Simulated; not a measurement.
# CH₄AlClFSb: single points with varied inputs

Aim: run CH₄AlClFSb under a spread of inputs, and see what each costs and gives.

Program: an electronic-structure code, Gaussian basis. Level of theory: the settings change from run to run. These are calculated values, not measurements.

## Step 1: The geometry

The structure was relaxed beforehand with PBE0-D4 in a triple-zeta def2 set. Sb takes a core potential in def2 sets; no spin-orbit term is included.

SMILES `[F][Al]([SbH2])[CH2]Cl`, 9 atoms, charge 0, spin multiplicity 1.

Atoms are counted from 1 here; the program's logs count them from 0.

Bond lengths: F1–Al2 1.654 Å, Al2–Sb3 2.631 Å, Al2–C4 1.950 Å, Sb3–H6 1.710 Å, Sb3–H7 1.709 Å, C4–Cl5 1.850 Å, C4–H8 1.087 Å, C4–H9 1.087 Å. Angles: F1–Al2–Sb3 118.5°, F1–Al2–C4 116.1°, Sb3–Al2–C4 125.2°, Al2–Sb3–H6 88.6°, Al2–Sb3–H7 88.4°, H6–Sb3–H7 91.4°, Al2–C4–Cl5 81.9°, Al2–C4–H8 121.0°, Al2–C4–H9 122.2°, Cl5–C4–H8 106.3°, Cl5–C4–H9 106.2°, H8–C4–H9 111.4°.

## Step 2: B2GP-PLYP/def2-mTZVP

Set apart from the defaults: charge -1, multiplicity 2.

Contents of in.yaml:

```yaml
crystal:
  periodic: [false, false, false]
  atoms:
    - {symbol: F, position_ang: [0.514614, -2.243971, -0.788107]}
    - {symbol: Al, position_ang: [0.301757, -0.776900, -0.053562]}
    - {symbol: Sb, position_ang: [2.414165, 0.730156, 0.380591]}
    - {symbol: C, position_ang: [-1.505587, -0.381037, 0.561344]}
    - {symbol: Cl, position_ang: [-1.624053, 0.394068, -1.114589]}
    - {symbol: H, position_ang: [1.379549, 2.090472, 0.439367]}
    - {symbol: H, position_ang: [2.590460, 0.886335, -1.311657]}
    - {symbol: H, position_ang: [-2.267980, -1.155794, 0.593126]}
    - {symbol: H, position_ang: [-1.714425, 0.410372, 1.276386]}
basis:
  gaussian: {orbitals: def2-mTZVP}
total_charge: -1
magnetization: {spin_polarized: true, initial_magnetization: 1}
hamiltonian: {xc: {name: B2GP-PLYP}}
output: {forces: true}
```

Started as:

```bash
$ dft run in.yaml --threads 4 --pin off --events-out ev --progress --plain --max-ram 10444MiB
```

Output:

```text
Functional definition: B2GP-PLYP
  name "B2GP-PLYP"
  cite "Karton, Tarnopolsky, Lamère, Schatz & Martin, J. Phys. Chem. A 112, 12868 (2008) doi:10.1021/jp801805p"
  cite "Becke, Phys. Rev. A 38, 3098 (1988) doi:10.1103/PhysRevA.38.3098"
  cite "Lee, Yang & Parr, Phys. Rev. B 37, 785 (1988) doi:10.1103/PhysRevB.37.785"
  parameter a = 0.65
  parameter c = 0.36
  exchange = (1 - a)*b88_x + a*exact_x
  correlation = (1 - c)*lyp_c + c*(mp2_os + mp2_ss)
1256 factors; integrals over basis functions are off by at most 1.2e-3 eV
mean field evaluation 1: about -29445.9476 eV, gradient 1.9e1 eV
mean field evaluation 2: about -29446.0765 eV, gradient 1.9e1 eV
mean field evaluation 4: about -29448.0363 eV, gradient 2.1e0 eV
mean field evaluation 8: about -29448.1300 eV, gradient 5.6e-1 eV
mean field evaluation 16: about -29448.1845 eV, gradient 1.3e-1 eV
mean field evaluation 32: about -29448.1894 eV, gradient 1.9e-3 eV
mean field evaluation 64: about -29448.1243 eV, gradient 1.3e0 eV
mean field -29448.18938811 eV, -1082.2009993134 hartree, gradient 7.6e-6 eV, S^2 0.759380; 6 other end points of the search recorded, 0 dependent functions left out
16 core orbitals not correlated: weight in the atoms' cores, before any rotation towards them, 1.000 or more for the frozen orbitals, at most 0.000 for the correlated occupied ones
reference -29448.18952721 eV, -1082.2010044253 hartree; 21, 20 occupied and 93, 94 virtual orbitals, 1256 factors
second order -21.85885864 eV of doubles, -0.00000000 eV of singles
the calculation of the forces begins
Total energy: -29456.05871632 eV, -1082.4901917912 hartree
Atom 0 at     0.514614    -2.243971    -0.788107 Å, force     0.070356    -0.609274    -0.998187 eV/Å
Atom 1 at     0.301757    -0.776900    -0.053562 Å, force    -0.044948    -0.288367     2.944994 eV/Å
Atom 2 at     2.414165     0.730156     0.380591 Å, force    -0.177161    -0.314796     0.114292 eV/Å
Atom 3 at    -1.505587    -0.381037     0.561344 Å, force     0.391573    -0.866155     1.619248 eV/Å
Atom 4 at    -1.624053     0.394068    -1.114589 Å, force    -0.841795     1.520889    -2.958878 eV/Å
Atom 5 at     1.379549     2.090472     0.439367 Å, force    -0.032020     0.124460    -0.026452 eV/Å
Atom 6 at     2.590460     0.886335    -1.311657 Å, force     0.504549     0.584436    -0.836949 eV/Å
Atom 7 at    -2.267980    -1.155794     0.593126 Å, force     0.036094    -0.045534     0.123139 eV/Å
Atom 8 at    -1.714425     0.410372     1.276386 Å, force     0.093352    -0.105658     0.018792 eV/Å
Dipole moment:     0.221809     0.481267    -0.114906 e Å
```

Run time: 6.5 s. Hardware: 4 threads of AMD EPYC 9R05, shared host; peak memory 0.87 GiB.

Largest force 3.432 eV/Å, ⟨S²⟩ 0.759.

## Step 3: BLYP/def2-mTZVPP

Options: charge +1, multiplicity 2.

Edit in.yaml of step 2 so:

```diff
@@ -13,6 +13,5 @@
 basis:
-  gaussian: {orbitals: def2-mTZVP}
-total_charge: -1
+  gaussian: {orbitals: def2-mTZVPP}
+total_charge: 1
 magnetization: {spin_polarized: true, initial_magnetization: 1}
-hamiltonian: {xc: {name: B2GP-PLYP}}
-output: {forces: true}
+hamiltonian: {xc: {name: BLYP}}
```

Same command.

Output:

```text
Functional definition: BLYP
  name "BLYP"
  cite "Becke, Phys. Rev. A 38, 3098 (1988) doi:10.1103/PhysRevA.38.3098"
  cite "Lee, Yang & Parr, Phys. Rev. B 37, 785 (1988) doi:10.1103/PhysRevB.37.785"
  parameter beta = 0.0042
  parameter a = 0.04918
  parameter b = 0.132
  parameter c = 0.2533
  parameter d = 0.349
  exchange = b88_x(beta = beta)
  correlation = lyp_c(a = a, b = b, c = c, d = d)
1433 factors; their error is unknown
mean field evaluation 1: about -29448.9191 eV, gradient 7.2e1 eV
mean field evaluation 2: about -29053.8081 eV, gradient 2.0e2 eV
mean field evaluation 4: about -29466.6115 eV, gradient 2.7e1 eV
mean field evaluation 8: about -29469.5000 eV, gradient 2.5e0 eV
mean field evaluation 16: about -29469.5405 eV, gradient 3.0e-2 eV
mean field evaluation 32: about -29469.5046 eV, gradient 1.6e0 eV
mean field -29469.54047031 eV, -1082.9856371119 hartree, gradient 2.9e-5 eV, S^2 0.752611; 3 other end points of the search recorded, 0 dependent functions left out
reference -29469.54085988 eV, -1082.9856514285 hartree; 36, 35 occupied and 112, 113 virtual orbitals, 1433 factors
Total energy: -29469.54085988 eV, -1082.9856514285 hartree
```

Wall time 1.2 s (4 threads of AMD EPYC 9R05, shared host); peak memory 0.29 GiB.

⟨S²⟩ 0.753.

## Step 4: r2SCAN50/def2-TZVP

Set apart from the defaults: charge -1, multiplicity 2, restricted open-shell orbitals, D3(BJ) dispersion.

Edit in.yaml of step 3 so:

```diff
@@ -13,5 +13,6 @@
 basis:
-  gaussian: {orbitals: def2-mTZVPP}
-total_charge: 1
-magnetization: {spin_polarized: true, initial_magnetization: 1}
-hamiltonian: {xc: {name: BLYP}}
+  gaussian: {orbitals: def2-TZVP}
+total_charge: -1
+magnetization: {spin_polarized: false, initial_magnetization: 1}
+hamiltonian: {xc: {name: r2SCAN50}, dispersion: d3bj}
+output: {forces: true}
```

Launched as before.

Output:

```text
Warning: the engine holds no damping parameters fitted to this dispersion correction and functional, so the run takes those fitted to r2scan50 beside the three-body term, which d3bj leaves out (hamiltonian.dispersion, under Limitations)
Functional definition: r2SCAN50
  name "r2SCAN50"
  cite "Bursch, Neugebauer, Ehlert & Grimme, J. Chem. Phys. 156, 134105 (2022) doi:10.1063/5.0086040"
  cite "Furness, Kaplan, Ning, Perdew & Sun, J. Phys. Chem. Lett. 11, 8208 (2020) doi:10.1021/acs.jpclett.0c02405"
  cite "Furness, Kaplan, Ning, Perdew & Sun, J. Phys. Chem. Lett. 11, 9248 (2020) doi:10.1021/acs.jpclett.0c03077"
  parent r2scan
  parameter a = 0.5
  parameter k0 = 0.174
  parameter k1 = 0.065
  parameter a1 = 4.9479
  exchange = (1 - a)*r2scan_x(k0 = k0, k1 = k1, a1 = a1) + a*exact_x
  correlation = r2scan_c
1623 factors; their error is unknown
mean field evaluation 1: about -29474.0451 eV, gradient 2.8e1 eV
mean field evaluation 2: about -29474.2465 eV, gradient 2.8e1 eV
mean field evaluation 4: about -29476.1930 eV, gradient 2.5e0 eV
mean field evaluation 8: about -29476.2357 eV, gradient 2.3e-1 eV
mean field evaluation 16: about -29476.7076 eV, gradient 5.4e-3 eV
mean field evaluation 32: about -29476.7076 eV, gradient 8.2e-6 eV
mean field -29476.70761137 eV, -1083.2490246879 hartree, gradient 8.2e-6 eV, S^2 0.750000; 6 other end points of the search recorded, 0 dependent functions left out
the calculation of the forces begins
reference -29476.70762235 eV, -1083.2490250912 hartree; 37, 36 occupied and 173, 174 virtual orbitals, 1623 factors
Total energy: -29476.80520566 eV, -1083.2526112118 hartree
Atom 0 at     0.514614    -2.243971    -0.788107 Å, force    -0.059740     0.061862    -0.669824 eV/Å
Atom 1 at     0.301757    -0.776900    -0.053562 Å, force     0.081052    -0.643982     2.736574 eV/Å
Atom 2 at     2.414165     0.730156     0.380591 Å, force    -0.561568    -0.250691    -0.293717 eV/Å
Atom 3 at    -1.505587    -0.381037     0.561344 Å, force     0.359042    -0.522934     0.807452 eV/Å
Atom 4 at    -1.624053     0.394068    -1.114589 Å, force    -0.731499     0.988756    -1.907672 eV/Å
Atom 5 at     1.379549     2.090472     0.439367 Å, force     0.128507    -0.124749    -0.022394 eV/Å
Atom 6 at     2.590460     0.886335    -1.311657 Å, force     0.474187     0.572517    -0.501137 eV/Å
Atom 7 at    -2.267980    -1.155794     0.593126 Å, force     0.157881     0.105572     0.023727 eV/Å
Atom 8 at    -1.714425     0.410372     1.276386 Å, force     0.152139    -0.186352    -0.173010 eV/Å
Dipole moment:     0.176209     0.506864    -0.136831 e Å
```

It took 6.5 s on 4 threads of AMD EPYC 9R05, shared host; peak memory 1.2 GiB.

Largest force 2.812 eV/Å.

## Step 5: PBEsol/def2-TZVP

Options: coordinates scaled by 1.12, D4 dispersion.

Contents of in.yaml:

```yaml
crystal:
  periodic: [false, false, false]
  atoms:
    - {symbol: F, position_ang: [0.576368, -2.513248, -0.882679]}
    - {symbol: Al, position_ang: [0.337968, -0.870128, -0.059989]}
    - {symbol: Sb, position_ang: [2.703865, 0.817775, 0.426262]}
    - {symbol: C, position_ang: [-1.686257, -0.426762, 0.628705]}
    - {symbol: Cl, position_ang: [-1.818939, 0.441356, -1.248339]}
    - {symbol: H, position_ang: [1.545095, 2.341328, 0.492091]}
    - {symbol: H, position_ang: [2.901315, 0.992696, -1.469056]}
    - {symbol: H, position_ang: [-2.540138, -1.294489, 0.664301]}
    - {symbol: H, position_ang: [-1.920157, 0.459617, 1.429552]}
basis:
  gaussian: {orbitals: def2-TZVP}
hamiltonian: {xc: {name: PBEsol}, dispersion: d4}
```

Launched as before.

Output:

```text
Functional definition: PBEsol
  name "PBEsol"
  cite "Perdew et al., Phys. Rev. Lett. 100, 136406 (2008) doi:10.1103/PhysRevLett.100.136406"
  cite "Perdew, Burke & Ernzerhof, Phys. Rev. Lett. 77, 3865 (1996) doi:10.1103/PhysRevLett.77.3865"
  parent pbesol
  exchange = pbesol_x
  correlation = pbesol_c
1410 factors; their error is unknown
mean field evaluation 1: about -29405.8165 eV, gradient 6.3e1 eV
mean field evaluation 2: about -29341.8633 eV, gradient 1.8e2 eV
mean field evaluation 4: about -29413.0078 eV, gradient 2.7e1 eV
mean field evaluation 8: about -29414.5430 eV, gradient 2.0e-1 eV
mean field evaluation 16: about -29414.5221 eV, gradient 2.3e-3 eV
mean field -29414.52209962 eV, -1080.9637492818 hartree, gradient 4.5e-5 eV, S^2 0.000000; 0 other end points of the search recorded, 0 dependent functions left out
reference -29414.52214901 eV, -1080.9637510968 hartree; 36, 36 occupied and 174, 174 virtual orbitals, 1410 factors
Total energy: -29414.60532042 eV, -1080.9668075897 hartree
```

It took 0.65 s on 4 threads of AMD EPYC 9R05, shared host; peak memory 0.28 GiB.

## Step 6: HF/def2-mTZVP

Options: charge -1, multiplicity 2, finite nuclei, high accuracy.

Contents of in.yaml:

```yaml
crystal:
  periodic: [false, false, false]
  atoms:
    - {symbol: F, position_ang: [0.514614, -2.243971, -0.788107]}
    - {symbol: Al, position_ang: [0.301757, -0.776900, -0.053562]}
    - {symbol: Sb, position_ang: [2.414165, 0.730156, 0.380591]}
    - {symbol: C, position_ang: [-1.505587, -0.381037, 0.561344]}
    - {symbol: Cl, position_ang: [-1.624053, 0.394068, -1.114589]}
    - {symbol: H, position_ang: [1.379549, 2.090472, 0.439367]}
    - {symbol: H, position_ang: [2.590460, 0.886335, -1.311657]}
    - {symbol: H, position_ang: [-2.267980, -1.155794, 0.593126]}
    - {symbol: H, position_ang: [-1.714425, 0.410372, 1.276386]}
basis:
  gaussian: {orbitals: def2-mTZVP, nuclear_model: gaussian}
total_charge: -1
magnetization: {spin_polarized: true, initial_magnetization: 1}
hamiltonian: {xc: {name: HF}}
accuracy: high
```

Launched as before.

Output:

```text
Functional definition: HF
  name "HF"
  cite "Fock, Z. Phys. 61, 126 (1930) doi:10.1007/BF01340294"
  parent pbe
  exchange = exact_x
  correlation = 0
2727 factors; integrals over basis functions are off by at most 2.6e-8 eV
mean field evaluation 1: about -29396.5728 eV, gradient 1.7e1 eV
mean field evaluation 2: about -29396.5813 eV, gradient 1.7e1 eV
mean field evaluation 4: about -29398.7195 eV, gradient 2.7e0 eV
mean field evaluation 8: about -29399.0479 eV, gradient 4.4e-1 eV
mean field evaluation 16: about -29399.0854 eV, gradient 7.8e-4 eV
mean field evaluation 32: about -29398.1931 eV, gradient 2.5e0 eV
mean field evaluation 64: about -29398.8625 eV, gradient 9.1e-1 eV
mean field evaluation 96: about -29398.6027 eV, gradient 5.6e-1 eV
mean field evaluation 128: about -29398.6471 eV, gradient 5.2e-1 eV
mean field evaluation 160: about -29399.0854 eV, gradient 7.0e-3 eV
mean field -29399.08540859 eV, -1080.3964613499 hartree, gradient 2.8e-8 eV, S^2 0.764573; 2 other end points of the search recorded, 0 dependent functions left out
reference -29399.08540859 eV, -1080.3964613499 hartree; 37, 36 occupied and 93, 94 virtual orbitals, 2727 factors
Total energy: -29399.08540859 eV, -1080.3964613499 hartree
```

Run time: 4.4 s. Hardware: 4 threads of AMD EPYC 9R05, shared host; peak memory 0.79 GiB.

⟨S²⟩ 0.765.

(Continued in part 2 of 2.)
